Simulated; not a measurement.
**GaH₂ (doublet): correlated methods under varied settings at scale of all distances = 1.138**

Aim: run GaH₂ (doublet) at one geometry under a spread of methods and options, and see what each costs and gives.

Method: the settings change from run to run; program: unnamed code, Gaussian basis.

18 further runs of the same task are left out: 1 for a known fault of the program, 14 that didn't finish, 3 set aside as unsound or not needed.

## Step 1: The system

The geometry derives from a PBE0/def2-TZVP stationary point (not a proven minimum). All distances are scaled together. No spin-orbit coupling is included. The filled d shell of Ga may be among the frozen orbitals whatever the setting's name suggests; the logs give the count.

3 atoms, charge 0, spin multiplicity 2.

Atoms are counted from 1 here; the program's logs count them from 0.

Bond lengths: Ga1–H2 1.813 Å, Ga1–H3 1.813 Å. Angles: H2–Ga1–H3 120.5°.

## Step 2: CASSCF(1,2)/6-31G

File in.yaml:

```yaml
crystal:
  periodic: [false, false, false]
  atoms:
    - {symbol: Ga, position_ang: [0.000000, -0.025297, 0.000000]}
    - {symbol: H, position_ang: [0.000000, 0.874945, -1.573981]}
    - {symbol: H, position_ang: [0.000000, 0.874945, 1.573981]}
basis:
  gaussian: {orbitals: 6-31G}
magnetization: {spin_polarized: false, initial_magnetization: 1}
correlation: {active_space: {window: {electrons: 1, orbitals: 2}}}
accuracy: high
output: {forces: true}
```

Started as:

```bash
> dft run in.yaml --threads 1 --pin off --events-out ev --progress --plain --max-ram 2393MiB
```

The program printed:

```text
Functional definition: HF
  name "HF"
  cite "Fock, Z. Phys. 61, 126 (1930) doi:10.1007/BF01340294"
  parent pbe
  exchange = exact_x
  correlation = 0
520 factors; integrals over basis functions are off by at most 3.8e-9 eV
mean field evaluation 1: about -52354.2992 eV, gradient 6.0e0 eV
mean field evaluation 2: about -52354.3132 eV, gradient 6.0e0 eV
mean field evaluation 4: about -52354.7916 eV, gradient 1.5e0 eV
mean field evaluation 8: about -52354.8182 eV, gradient 3.9e-3 eV
mean field -52354.81816477 eV, -1924.0040801849 hartree, gradient 2.2e-8 eV, S^2 0.750000; 0 other end points of the search recorded, 0 dependent functions left out
reference -52354.81816477 eV, -1924.0040801849 hartree; 17, 16 occupied and 16, 17 virtual orbitals, 520 factors
state -52354.81816477 eV, -1924.0040801849 hartree
the calculation of the forces begins
Total energy: -52354.81816477 eV, -1924.0040801849 hartree
Atom 0 at     0.000000    -0.025297     0.000000 Å, force     0.000000     1.668766     0.000000 eV/Å
Atom 1 at     0.000000     0.874945    -1.573981 Å, force    -0.000000    -0.834383     1.639426 eV/Å
Atom 2 at     0.000000     0.874945     1.573981 Å, force    -0.000000    -0.834383    -1.639426 eV/Å
Dipole moment:    -0.000000    -0.220172    -0.000000 e Å
```

Run time: 0.69 s. Hardware: 1 thread of Arm Neoverse V2, shared host.

From the report: 2 determinants; active occupations 1.00, 0.00. With so small a space the active step adds no correlation: the energy is the mean field's.

## Step 3: BCCD/6-31G*

File in.yaml:

```yaml
crystal:
  periodic: [false, false, false]
  atoms:
    - {symbol: Ga, position_ang: [0.000000, -0.025297, 0.000000]}
    - {symbol: H, position_ang: [0.000000, 0.874945, -1.573981]}
    - {symbol: H, position_ang: [0.000000, 0.874945, 1.573981]}
basis:
  gaussian: {orbitals: "6-31G*"}
magnetization: {spin_polarized: true, initial_magnetization: 1}
hamiltonian: {xc: {name: B3LYP}}
correlation: {method: bccd, electrons: outside_noble_gas}
scf: {lower_state_search: light}
```

Launched as before.

The program printed:

```text
Functional definition: B3LYP
  name "B3LYP"
  cite "Stephens, Devlin, Chabalowski & Frisch, J. Phys. Chem. 98, 11623 (1994) doi:10.1021/j100096a001"
  cite "Becke, Phys. Rev. A 38, 3098 (1988) doi:10.1103/PhysRevA.38.3098"
  cite "Lee, Yang & Parr, Phys. Rev. B 37, 785 (1988) doi:10.1103/PhysRevB.37.785"
  cite "Vosko, Wilk & Nusair, Can. J. Phys. 58, 1200 (1980) doi:10.1139/p80-159"
  parameter a0 = 0.2
  parameter ax = 0.72
  parameter ac = 0.81
  exchange = (1 - a0 - ax)*slater_x + ax*b88_x + a0*exact_x
  correlation = (1 - ac)*vwn_rpa_c + ac*lyp_c
375 factors; integrals over basis functions are off by at most 3.8e-4 eV
mean field evaluation 1: about -52401.8335 eV, gradient 1.2e1 eV
mean field evaluation 2: about -52401.8374 eV, gradient 1.2e1 eV
mean field evaluation 4: about -52402.4263 eV, gradient 1.4e0 eV
mean field evaluation 8: about -52402.4368 eV, gradient 7.7e-3 eV
mean field evaluation 16: about -52402.4368 eV, gradient 6.1e-6 eV
mean field -52402.43680035 eV, -1925.7540327656 hartree, gradient 4.9e-6 eV, S^2 0.755674; 0 other end points of the search recorded, 0 dependent functions left out
14 core orbitals not correlated: weight in the atoms' cores, before any rotation towards them, 0.999 or more for the frozen orbitals, at most 0.000 for the correlated occupied ones
reference -52355.69865507 eV, -1924.0364376067 hartree; 3, 2 occupied and 22, 23 virtual orbitals, 375 factors
second order -1.36005057 eV of doubles, -0.20067041 eV of singles
cycle   1  -1.87682215 eV  change   -3.2e-1 eV  update   5.6e-2
cycle   2  -2.03882200 eV  change   -1.6e-1 eV  update   2.5e-2
cycle   3  -2.04962874 eV  change   -1.1e-2 eV  update   7.9e-3
cycle   4  -2.05103401 eV  change   -1.4e-3 eV  update   3.2e-3
cycle   5  -2.04994926 eV  change    1.1e-3 eV  update   1.4e-3
cycle   6  -2.04961562 eV  change    3.3e-4 eV  update   4.6e-4
cycle   7  -2.04954727 eV  change    6.8e-5 eV  update   1.8e-4
cycle   8  -2.04947338 eV  change    7.4e-5 eV  update   7.0e-5
cycle   9  -2.04944369 eV  change    3.0e-5 eV  update   2.6e-5
cycle  10  -2.04944504 eV  change   -1.3e-6 eV  update   7.4e-6
cycle  11  -2.04944509 eV  change   -4.8e-8 eV  update   2.2e-6
Total energy: -52357.74810016 eV, -1924.1117533244 hartree
```

Wall time 1.2 s (1 thread of Arm Neoverse V2, shared host).

From the report: ⟨S²⟩ of the determinant 0.756 (pure doublet: 0.75); correlation -2.0494 eV; largest double amplitude 0.05.

## Step 4: BCCD(T) on ROHF/6-31G

File in.yaml:

```yaml
crystal:
  periodic: [false, false, false]
  atoms:
    - {symbol: Ga, position_ang: [0.000000, -0.025297, 0.000000]}
    - {symbol: H, position_ang: [0.000000, 0.874945, -1.573981]}
    - {symbol: H, position_ang: [0.000000, 0.874945, 1.573981]}
basis:
  gaussian: {orbitals: 6-31G}
magnetization: {spin_polarized: false, initial_magnetization: 1}
correlation: {method: bccd_t, electrons: valence, diis_vectors: 12}
```

The command is unchanged.

The program printed:

```text
Functional definition: HF
  name "HF"
  cite "Fock, Z. Phys. 61, 126 (1930) doi:10.1007/BF01340294"
  parent pbe
  exchange = exact_x
  correlation = 0
316 factors; integrals over basis functions are off by at most 3.1e-4 eV
mean field evaluation 1: about -52354.3056 eV, gradient 6.0e0 eV
mean field evaluation 2: about -52354.3156 eV, gradient 6.0e0 eV
mean field evaluation 4: about -52354.7917 eV, gradient 1.4e0 eV
mean field evaluation 8: about -52354.8180 eV, gradient 2.7e-3 eV
mean field evaluation 16: about -52354.8180 eV, gradient 5.2e-2 eV
mean field evaluation 32: about -52352.6801 eV, gradient 2.1e-1 eV
mean field -52354.81799747 eV, -1924.0040740368 hartree, gradient 5.2e-6 eV, S^2 0.750000; 1 other end points of the search recorded, 0 dependent functions left out
determinant -52354.81799747 eV, -1924.0040740368 hartree, with singles and doubles -52360.42144597 eV, -1924.2099969709 hartree
determinant -52352.67934338 eV, -1923.9254799485 hartree, with singles and doubles -52358.66466446 eV, -1924.1454364414 hartree
9 core orbitals not correlated: weight in the atoms' cores, before any rotation towards them, 1.000 or more for the frozen orbitals, at most 0.000 for the correlated occupied ones
reference -52354.81799747 eV, -1924.0040740368 hartree; 8, 7 occupied and 16, 17 virtual orbitals, 316 factors
second order -5.51282156 eV of doubles, -0.01906519 eV of singles
cycle   1  -5.59961926 eV  change    3.8e-3 eV  update   6.0e-3
cycle   2  -5.59549770 eV  change    4.1e-3 eV  update   2.8e-3
cycle   3  -5.59650334 eV  change   -1.0e-3 eV  update   1.8e-3
cycle   4  -5.59506008 eV  change    1.4e-3 eV  update   8.2e-4
cycle   5  -5.59570106 eV  change   -6.4e-4 eV  update   2.1e-4
cycle   6  -5.59573563 eV  change   -3.5e-5 eV  update   8.1e-5
cycle   7  -5.59578054 eV  change   -4.5e-5 eV  update   3.6e-5
cycle   8  -5.59579856 eV  change   -1.8e-5 eV  update   1.4e-5
perturbative correction -0.09128701 eV, -0.0033547359 hartree
Total energy: -52360.50508304 eV, -1924.2130705767 hartree
```

Run time: 0.87 s. Hardware: 1 thread of Arm Neoverse V2, shared host.

From the report: correlation -5.6871 eV; largest double amplitude 0.07.

## Step 5: CCSDT(Q)/B on UHF/6-31G

Changes to in.yaml since step 4:

```diff
@@ -8,3 +8,3 @@
   gaussian: {orbitals: 6-31G}
-magnetization: {spin_polarized: false, initial_magnetization: 1}
-correlation: {method: bccd_t, electrons: valence, diis_vectors: 12}
+magnetization: {spin_polarized: true, initial_magnetization: 1}
+correlation: {method: ccsdt_q_b, electrons: outside_noble_gas}
```

The command is unchanged.

The program printed:

```text
Functional definition: HF
  name "HF"
  cite "Fock, Z. Phys. 61, 126 (1930) doi:10.1007/BF01340294"
  parent pbe
  exchange = exact_x
  correlation = 0
525 factors; integrals over basis functions are off by at most 7.2e-8 eV
mean field evaluation 1: about -52354.2923 eV, gradient 5.2e0 eV
mean field evaluation 2: about -52354.3021 eV, gradient 5.3e0 eV
mean field evaluation 4: about -52354.8381 eV, gradient 1.4e0 eV
mean field evaluation 8: about -52354.8692 eV, gradient 1.1e-1 eV
mean field evaluation 16: about -52354.7322 eV, gradient 2.3e0 eV
mean field evaluation 32: about -52352.8325 eV, gradient 5.9e-2 eV
mean field -52354.86987489 eV, -1924.0059804970 hartree, gradient 1.9e-6 eV, S^2 0.765519; 1 other end points of the search recorded, 0 dependent functions left out
determinant -52354.86987489 eV, -1924.0059804970 hartree, with singles and doubles -52356.27477002 eV, -1924.0576094404 hartree
determinant -52352.83270136 eV, -1923.9311157503 hartree, with singles and doubles -52354.52531095 eV, -1923.9933180056 hartree
14 core orbitals not correlated: weight in the atoms' cores, before any rotation towards them, 0.998 or more for the frozen orbitals, at most 0.001 for the correlated occupied ones
reference -52354.86987489 eV, -1924.0059804970 hartree; 3, 2 occupied and 16, 17 virtual orbitals, 525 factors
second order -0.91896344 eV of doubles, -0.00000000 eV of singles
cycle   1  -1.20112891 eV  change   -2.8e-1 eV  update   5.9e-2
cycle   2  -1.43028772 eV  change   -2.3e-1 eV  update   3.2e-2
cycle   3  -1.44516950 eV  change   -1.5e-2 eV  update   8.4e-3
cycle   4  -1.44987897 eV  change   -4.7e-3 eV  update   2.7e-3
cycle   5  -1.44977622 eV  change    1.0e-4 eV  update   1.2e-3
cycle   6  -1.44961480 eV  change    1.6e-4 eV  update   4.7e-4
cycle   7  -1.44992016 eV  change   -3.1e-4 eV  update   1.6e-4
cycle   8  -1.44981942 eV  change    1.0e-4 eV  update   6.1e-5
cycle   9  -1.44978155 eV  change    3.8e-5 eV  update   2.7e-5
cycle  10  -1.44980835 eV  change   -2.7e-5 eV  update   1.1e-5
cycle  11  -1.44981163 eV  change   -3.3e-6 eV  update   4.5e-6
cycle  12  -1.44980878 eV  change    2.8e-6 eV  update   1.8e-6
cycle  13  -1.44980806 eV  change    7.3e-7 eV  update   5.3e-7
cycle  14  -1.44980845 eV  change   -3.9e-7 eV  update   2.2e-7
perturbative correction -0.00047118 eV, -0.0000173157 hartree
Total energy: -52356.32015453 eV, -1924.0592772905 hartree
```

Run time: 1.7 s. Hardware: 1 thread of Arm Neoverse V2, shared host.

From the report: ⟨S²⟩ of the determinant 0.766 (pure doublet: 0.75); correlation -1.4503 eV; T1 0.020; largest double amplitude 0.07.

## Step 6: CCSDT on ROHF/aug-cc-pVDZ

File in.yaml:

```yaml
crystal:
  periodic: [false, false, false]
  atoms:
    - {symbol: Ga, position_ang: [0.000000, -0.025297, 0.000000]}
    - {symbol: H, position_ang: [0.000000, 0.874945, -1.573981]}
    - {symbol: H, position_ang: [0.000000, 0.874945, 1.573981]}
basis:
  gaussian: {orbitals: aug-cc-pVDZ}
magnetization: {spin_polarized: false, initial_magnetization: 1}
correlation: {method: ccsdt, electrons: outside_noble_gas}
scf: {lower_state_search: off}
```

The command is unchanged.

The program printed:

```text
Functional definition: HF
  name "HF"
  cite "Fock, Z. Phys. 61, 126 (1930) doi:10.1007/BF01340294"
  parent pbe
  exchange = exact_x
  correlation = 0
these checks for a lower state are left out or cut short: stability, starts, cluster_reference, orbital_swaps, neighbouring_geometries, increment
967 factors; integrals over basis functions are off by at most 1.3e-7 eV
mean field evaluation 1: about -52362.3866 eV, gradient 6.5e0 eV
mean field evaluation 2: about -52362.3870 eV, gradient 6.5e0 eV
mean field evaluation 4: about -52363.0227 eV, gradient 1.1e0 eV
mean field evaluation 8: about -52363.0500 eV, gradient 3.3e-3 eV
mean field -52363.05003721 eV, -1924.3065959173 hartree, gradient 1.7e-6 eV, S^2 0.750000; 0 other end points of the search recorded, 0 dependent functions left out
14 core orbitals not correlated: weight in the atoms' cores, before any rotation towards them, 0.999 or more for the frozen orbitals, at most 0.000 for the correlated occupied ones
reference -52363.05003721 eV, -1924.3065959173 hartree; 3, 2 occupied and 37, 38 virtual orbitals, 967 factors
second order -1.65606926 eV of doubles, -0.02915249 eV of singles
cycle   1  -2.08775817 eV  change   -4.0e-1 eV  update   6.3e-2
cycle   2  -2.33630647 eV  change   -2.5e-1 eV  update   3.1e-2
cycle   3  -2.36078889 eV  change   -2.4e-2 eV  update   1.2e-2
cycle   4  -2.36970824 eV  change   -8.9e-3 eV  update   5.2e-3
cycle   5  -2.36870768 eV  change    1.0e-3 eV  update   2.1e-3
cycle   6  -2.36830746 eV  change    4.0e-4 eV  update   8.5e-4
cycle   7  -2.36876605 eV  change   -4.6e-4 eV  update   3.6e-4
cycle   8  -2.36881975 eV  change   -5.4e-5 eV  update   1.4e-4
cycle   9  -2.36874398 eV  change    7.6e-5 eV  update   5.8e-5
cycle  10  -2.36874517 eV  change   -1.2e-6 eV  update   2.6e-5
cycle  11  -2.36875244 eV  change   -7.3e-6 eV  update   1.1e-5
cycle  12  -2.36875276 eV  change   -3.2e-7 eV  update   3.7e-6
cycle  13  -2.36875115 eV  change    1.6e-6 eV  update   1.7e-6
cycle  14  -2.36874947 eV  change    1.7e-6 eV  update   7.2e-7
cycle  15  -2.36874926 eV  change    2.1e-7 eV  update   3.2e-7
Total energy: -52365.41878647 eV, -1924.3936458471 hartree
Checks for a lower state left out: stability, starts, cluster_reference, orbital_swaps, neighbouring_geometries, increment
```

It took 4.2 s on 1 thread of Arm Neoverse V2, shared host.

From the report: correlation -2.3687 eV; T1 0.031; largest double amplitude 0.04.

## Step 7: CASSCF(3,4)/aug-cc-pVDZ

Changes to in.yaml since step 6:

```diff
@@ -9,3 +9,3 @@
 magnetization: {spin_polarized: false, initial_magnetization: 1}
-correlation: {method: ccsdt, electrons: outside_noble_gas}
-scf: {lower_state_search: off}
+correlation: {active_space: {window: {electrons: 3, orbitals: 4}}}
+scf: {lower_state_search: full}
```

Same command.

The program printed:

```text
Functional definition: HF
  name "HF"
  cite "Fock, Z. Phys. 61, 126 (1930) doi:10.1007/BF01340294"
  parent pbe
  exchange = exact_x
  correlation = 0
576 factors; integrals over basis functions are off by at most 4.9e-4 eV
mean field evaluation 1: about -52362.3862 eV, gradient 6.5e0 eV
mean field evaluation 2: about -52362.3869 eV, gradient 6.5e0 eV
mean field evaluation 4: about -52363.0229 eV, gradient 1.1e0 eV
mean field evaluation 8: about -52363.0500 eV, gradient 3.3e-3 eV
mean field evaluation 16: about -52360.8120 eV, gradient 6.6e-4 eV
mean field evaluation 32: about -52348.6129 eV, gradient 1.9e1 eV
mean field evaluation 64: about -52363.0500 eV, gradient 1.8e-6 eV
mean field -52363.04998567 eV, -1924.3065940235 hartree, gradient 2.8e-6 eV, S^2 0.750000; 6 other end points of the search recorded, 0 dependent functions left out
reference -52363.04998567 eV, -1924.3065940235 hartree; 17, 16 occupied and 37, 38 virtual orbitals, 576 factors
state -52363.68407323 eV, -1924.3298963114 hartree
Total energy: -52363.68407323 eV, -1924.3298963114 hartree
```

Run time: 4.9 s. Hardware: 1 thread of Arm Neoverse V2, shared host.

From the report: 24 determinants; active occupations 1.96, 1.00, 0.03, 0.01.

## Step 8: All runs side by side

Where basis and cores are those of an earlier FCI/aug-cc-pVDZ run (-52365.4193 eV), and the state is the same kind, the miss against it is given.

```csv
level,correlated,functions,energy (eV),from FCI (meV),time
"CASSCF(1,2)/6-31G",,33,-52354.8182,,0.69 s
BCCD/6-31G* (on B3LYP orbitals),outside noble gas,39,-52357.7481,,1.2 s
BCCD(T) on ROHF/6-31G,valence,33,-52360.5051,,0.87 s
CCSDT(Q)/B on UHF/6-31G,outside noble gas,33,-52356.3202,,1.7 s
CCSDT on ROHF/aug-cc-pVDZ,outside noble gas,54,-52365.4188,0.5,4.2 s
"CASSCF(3,4)/aug-cc-pVDZ",,54,-52363.6841,1735.2,4.9 s
```

## Step 9: Results

```
quantity                           value
    runs                               6
quickest       CASSCF(1,2)/6-31G, 0.69 s
 slowest  CASSCF(3,4)/aug-cc-pVDZ, 4.9 s
```

What this shows: Total energies in different bases, with other cores or another treatment of relativity can't be set against each other. CASSCF(3,4)/aug-cc-pVDZ took 7 times as long as CASSCF(1,2)/6-31G; the jobs differ in more than the method. Hartree-Fock, CASSCF and CASCI lack dynamic correlation by design.
